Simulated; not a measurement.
# AsH− (doublet): wave-function methods side by side at distance As1–H2 = 1.260 Å, aug-cc-pVDZ, part 2 of 2

Gaussian basis; aug-cc-pVDZ, core rule «outside noble gas», up to 14 orbitals frozen. Earlier steps stand in the parts before.

## 12. CASSCF and NEVPT2, 3 electrons in 3 orbitals

The input, in.yaml:

```yaml
crystal:
  periodic: [false, false, false]
  atoms:
    - {symbol: As, position_ang: [0.000000, 0.000000, 0.000000]}
    - {symbol: H, position_ang: [0.000000, 0.000000, 1.260000]}
basis:
  gaussian: {orbitals: aug-cc-pVDZ}
total_charge: -1
magnetization: {spin_polarized: false, initial_magnetization: 1}
correlation: {method: sc_nevpt2, electrons: outside_noble_gas, active_space: {window: {electrons: 3, orbitals: 3}}}
```

Launch:

```sh
> dft run in.yaml --threads 1 --pin off --events-out ev --progress --plain --max-ram 4096MiB --backend cpu
```

What it wrote (excerpt; [...] marks lines left out):

```text
Functional definition: HF
  name "HF"
  cite "Fock, Z. Phys. 61, 126 (1930) doi:10.1007/BF01340294"
  parent pbe
[...]
511 factors; integrals over basis functions are off by at most 2.8e-4 eV
[...]
mean field -60809.06957636 eV, -2234.6920890636 hartree, gradient 2.0e-6 eV, S^2 0.750000; 2 other end points of the search recorded, 0 dependent functions left out
reference -60809.06957636 eV, -2234.6920890636 hartree; 18, 17 occupied and 27, 28 virtual orbitals, 511 factors
state -60809.39022705 eV, -2234.7038727590 hartree
state -60809.39022705 eV, -2234.7038727590 hartree; corrected -60811.93586984 eV, -2234.7974234062 hartree
state -60809.39022703 eV, -2234.7038727582 hartree
state -60809.39022703 eV, -2234.7038727582 hartree; corrected -60811.93586982 eV, -2234.7974234054 hartree
state -60809.39022705 eV, -2234.7038727590 hartree; corrected -60811.93586984 eV, -2234.7974234062 hartree
state -60809.26560525 eV, -2234.6992929921 hartree
state -60809.26560525 eV, -2234.6992929921 hartree; corrected -60812.00268701 eV, -2234.7998788919 hartree
state -60809.26560525 eV, -2234.6992929921 hartree; corrected -60812.00268701 eV, -2234.7998788919 hartree
the orbitals are reached from a further start. From the first start the search ends at -60809.39022117 eV, -2234.7038725430 hartree
WARN: the results are in doubt because another end's mean lies 0.125 eV lower, and its corrected mean 0.067 eV higher
Total energy: -60812.00268701 eV, -2234.7998788919 hartree
In doubt: another end's mean lies 0.125 eV lower, and its corrected mean 0.067 eV higher
```

It took 3.3 s on 1 thread of AMD EPYC 7R13, shared host; peak memory 0.33 GiB.

From the report: 9 determinants; active occupations 1.98, 1.00, 0.02. Mind the lines of doubt at the end of the log.

## 13. CASSCF and MRCISD+Q, 7 electrons in 5 orbitals

in.yaml: that of step 12 with these lines changed.

```diff
@@ -9,2 +9,2 @@
 magnetization: {spin_polarized: false, initial_magnetization: 1}
-correlation: {method: sc_nevpt2, electrons: outside_noble_gas, active_space: {window: {electrons: 3, orbitals: 3}}}
+correlation: {method: fic_mrcisd_q, electrons: outside_noble_gas, active_space: {window: {electrons: 7, orbitals: 5}, shells: [{species: As, l: s, shell: 4}, {species: As, l: p, shell: 4}, {species: H, l: s, shell: 1}]}}
```

Launched as before.

What it wrote (excerpt; [...] marks lines left out):

```text
Functional definition: HF
  name "HF"
  cite "Fock, Z. Phys. 61, 126 (1930) doi:10.1007/BF01340294"
  parent pbe
[...]
759 factors; integrals over basis functions are off by at most 1.6e-7 eV
[...]
mean field -60809.06961079 eV, -2234.6920903289 hartree, gradient 2.2e-6 eV, S^2 0.750000; 2 other end points of the search recorded, 0 dependent functions left out
reference -60809.06961079 eV, -2234.6920903289 hartree; 18, 17 occupied and 27, 28 virtual orbitals, 759 factors
state -60809.43266756 eV, -2234.7054324188 hartree
contracted CI cycle   1: correlation 0.00000000 eV, 0.0000000000 hartree, residual 1.21e1 eV
contracted CI cycle   2: correlation -2.86250027 eV, -0.1051949445 hartree, residual 2.45e0 eV
contracted CI cycle   3: correlation -2.98134233 eV, -0.1095623099 hartree, residual 5.98e-1 eV
contracted CI cycle   4: correlation -2.98980134 eV, -0.1098731728 hartree, residual 1.93e-1 eV
contracted CI cycle   5: correlation -2.99065241 eV, -0.1099044488 hartree, residual 5.82e-2 eV
contracted CI cycle   6: correlation -2.99073212 eV, -0.1099073782 hartree, residual 1.80e-2 eV
contracted CI cycle   7: correlation -2.99073982 eV, -0.1099076611 hartree, residual 5.64e-3 eV
contracted CI cycle   8: correlation -2.99074061 eV, -0.1099076901 hartree, residual 1.76e-3 eV
contracted CI cycle   9: correlation -2.99074068 eV, -0.1099076927 hartree, residual 5.23e-4 eV
state -60809.43266756 eV, -2234.7054324188 hartree; corrected -60812.65508001 eV, -2234.8238538922 hartree
Total energy: -60812.65508001 eV, -2234.8238538922 hartree
Checks for a lower state left out: starts, orbital_swaps
```

Run time: 1.6 s. Hardware: 1 thread of AMD EPYC 7R13, shared host; peak memory 0.33 GiB.

From the report: 13 determinants; active occupations 2.00, 2.00, 1.98, 1.00, 0.02.

## 14. CASSCF and NEVPT2, 7 electrons in 5 orbitals

The input, in.yaml:

```yaml
crystal:
  periodic: [false, false, false]
  atoms:
    - {symbol: As, position_ang: [0.000000, 0.000000, 0.000000]}
    - {symbol: H, position_ang: [0.000000, 0.000000, 1.260000]}
basis:
  gaussian: {orbitals: aug-cc-pVDZ}
total_charge: -1
magnetization: {spin_polarized: false, initial_magnetization: 1}
correlation: {method: sc_nevpt2, electrons: outside_noble_gas, active_space: {window: {electrons: 7, orbitals: 5}, shells: [{species: As, l: s, shell: 4}, {species: As, l: p, shell: 4}, {species: H, l: s, shell: 1}]}}
```

Same command.

What it wrote:

```text
Functional definition: HF
  name "HF"
  cite "Fock, Z. Phys. 61, 126 (1930) doi:10.1007/BF01340294"
  parent pbe
  exchange = exact_x
  correlation = 0
759 factors; integrals over basis functions are off by at most 1.6e-7 eV
mean field evaluation 1: about -60808.2933 eV, gradient 1.2e1 eV
mean field evaluation 2: about -60808.2935 eV, gradient 1.2e1 eV
mean field evaluation 4: about -60809.0602 eV, gradient 1.0e0 eV
mean field evaluation 8: about -60809.0696 eV, gradient 9.3e-4 eV
mean field evaluation 16: about -60809.0696 eV, gradient 3.2e-6 eV
mean field -60809.06961079 eV, -2234.6920903289 hartree, gradient 2.2e-6 eV, S^2 0.750000; 2 other end points of the search recorded, 0 dependent functions left out
reference -60809.06961079 eV, -2234.6920903289 hartree; 18, 17 occupied and 27, 28 virtual orbitals, 759 factors
state -60809.43266756 eV, -2234.7054324188 hartree
state -60809.43266756 eV, -2234.7054324188 hartree; corrected -60811.74634083 eV, -2234.7904583435 hartree
Total energy: -60811.74634083 eV, -2234.7904583435 hartree
Checks for a lower state left out: starts, orbital_swaps
```

It took 1.4 s on 1 thread of AMD EPYC 7R13, shared host; peak memory 0.33 GiB.

From the report: 13 determinants; active occupations 2.00, 2.00, 1.98, 1.00, 0.02.

## 15. Full CI

The input, in.yaml:

```yaml
crystal:
  periodic: [false, false, false]
  atoms:
    - {symbol: As, position_ang: [0.000000, 0.000000, 0.000000]}
    - {symbol: H, position_ang: [0.000000, 0.000000, 1.260000]}
basis:
  gaussian: {orbitals: aug-cc-pVDZ}
total_charge: -1
magnetization: {spin_polarized: false, initial_magnetization: 1}
correlation: {method: fci, electrons: outside_noble_gas}
```

Launch:

```sh
> dft run in.yaml --threads 2 --pin off --events-out ev --progress --plain --max-ram 24576MiB --backend cuda --devices 0, --max-vram 18GiB
```

What it wrote (excerpt; [...] marks lines left out):

```text
Functional definition: HF
  name "HF"
  cite "Fock, Z. Phys. 61, 126 (1930) doi:10.1007/BF01340294"
  parent pbe
[...]
759 factors; integrals over basis functions are off by at most 1.6e-7 eV
[...]
mean field -60809.06961079 eV, -2234.6920903289 hartree, gradient 2.2e-6 eV, S^2 0.750000; 2 other end points of the search recorded, 0 dependent functions left out
[...]
14 core orbitals not correlated: weight in the atoms' cores, before any rotation towards them, 0.999 or more for the frozen orbitals, at most 0.000 for the correlated occupied ones
reference -60809.06961079 eV, -2234.6920903289 hartree; 4, 3 occupied and 27, 28 virtual orbitals, 759 factors
state -60812.66584985 eV, -2234.8242496764 hartree
Total energy: -60812.66584985 eV, -2234.8242496764 hartree
```

Wall time 14 s (1 × H100 (card shared with other runs) with 2 threads of AMD EPYC 7R13, shared host); peak host memory 0.83 GiB.

From the report: 35,359,296 determinants, symmetry B2.

## 16. Natural occupations

Natural occupations of the FCI state about the gap (report; correlated orbitals 1 to 10): 1.966, 1.939, 1.919, 0.985, 0.033, 0.032, 0.019, 0.019, 0.017, 0.015. The count of effectively unpaired electrons, Σ n²(2 − n)², is 1.06; a single determinant of this spin has 1.

## 17. The ladder

The yardstick is full CI for this spin, exact in this basis with these frozen cores. Rows without a time are mean-field rows or come out of runs for another level: lower rungs of the coupled-cluster runs, CASSCF and MRCISD of the multireference runs, or the Hartree-Fock search. The times of RCCSD(T), UCCSD(T) include forces.

Differences are taken before rounding.

```
          method  energy from the lowest ROHF (meV)  from FCI (meV)        time
             ROHF                               0.0         +3596.3            
             UHF                             -96.5         +3499.7            
            RMP2                           -2942.2          +654.1            
            UMP2                           -2929.8          +666.5            
            CISD                           -3311.5          +284.7       1.1 s
           RCCSD                           -3466.1          +130.2            
           UCCSD                           -3470.8          +125.4            
        RCCSD(T)                           -3571.4           +24.8         3 s
        UCCSD(T)                           -3573.3           +22.9       7.5 s
         BCCD(T)                           -3571.1           +25.2       2.3 s
          RCCSDT                           -3590.2            +6.0            
          UCCSDT                           -3592.4            +3.8            
       RCCSDT(Q)                           -3595.7            +0.6         7 s
       UCCSDT(Q)                           -3597.9            -1.6        12 s
         RCCSDTQ                           -3596.3            -0.1  11 s (GPU)
         UCCSDTQ                           -3598.4            -2.1  14 s (GPU)
     CASSCF pair                            -320.7         +3275.6            
     MRCISD pair                           -3346.8          +249.5            
   MRCISD+Q pair                           -3586.7            +9.6       4.3 s
  CASSCF valence                            -363.1         +3233.2            
  NEVPT2 valence                           -2676.8          +919.5       1.4 s
  MRCISD valence                           -3353.8          +242.4            
MRCISD+Q valence                           -3585.5           +10.8       1.6 s
             FCI                           -3596.3               0  14 s (GPU)
```

Some runs used a GPU and others CPU threads alone; cost is compared among the CPU runs only.

Among the levels timed on like hardware, those that no quicker one beats, quickest first: CISD (1.1 s, +284.7 meV); MRCISD+Q valence (1.6 s, +10.8 meV); MRCISD+Q pair (4.3 s, +9.6 meV); RCCSDT(Q) (7 s, +0.6 meV).

Not comparable, so not listed: CASSCF and NEVPT2, 3 electrons in 3 orbitals (they don't share determinant, frozen orbitals or solution with the rows shown, or repeat one).

## 18. Results

This closing draws on all 2 parts.

| quantity | value |
| --- | --- |
| FCI from the ROHF energy | -3.5963 eV |
| RMP2 from FCI | +654.1 meV |
| UMP2 from FCI | +666.5 meV |
| RCCSD from FCI | +130.2 meV |
| RCCSD(T) from FCI | +24.8 meV |
| UCCSD(T) from FCI | +22.9 meV |
| RCCSDT(Q) from FCI | +0.6 meV |
| UCCSDT(Q) from FCI | -1.6 meV |
| MRCISD+Q pair from FCI | +9.6 meV |
| NEVPT2 valence from FCI | +919.5 meV |
| MRCISD+Q valence from FCI | +10.8 meV |
| levels within 1 kcal/mol (43 meV) | RCCSD(T), UCCSD(T), BCCD(T), RCCSDT, UCCSDT, RCCSDT(Q), UCCSDT(Q), RCCSDTQ, UCCSDTQ, MRCISD+Q pair, MRCISD+Q valence |
| T1 diagnostic | 0.019 |
| effectively unpaired electrons | 1.06 |

What this shows: RCCSD(T) misses by +24.8 meV, 0.7 % of the correlation energy. UCCSDTQ falls below full CI: unrestricted runs freeze a spin-polarised core, another one than full CI's, and coupled cluster isn't variational. One determinant dominates. Of the multireference levels listed MRCISD+Q pair comes nearest in total energy (+9.6 meV), which doesn't show that its space is the better one. These misses are within one basis, not against nature; the frozen cores of restricted and unrestricted runs differ, which can shift their rows.

Levels on UHF freeze UHF's core orbitals, full CI those of ROHF, so the U rows can settle a little off it for that reason alone.

With open shells the CI space here admits some higher excitations, so it is larger than plain CISD.

RCCSDT(Q) reaches 0.6 meV from the reference in 7 s; the quickest level in the cost chart, CISD, takes 1.1 s and misses by 284.7 meV.
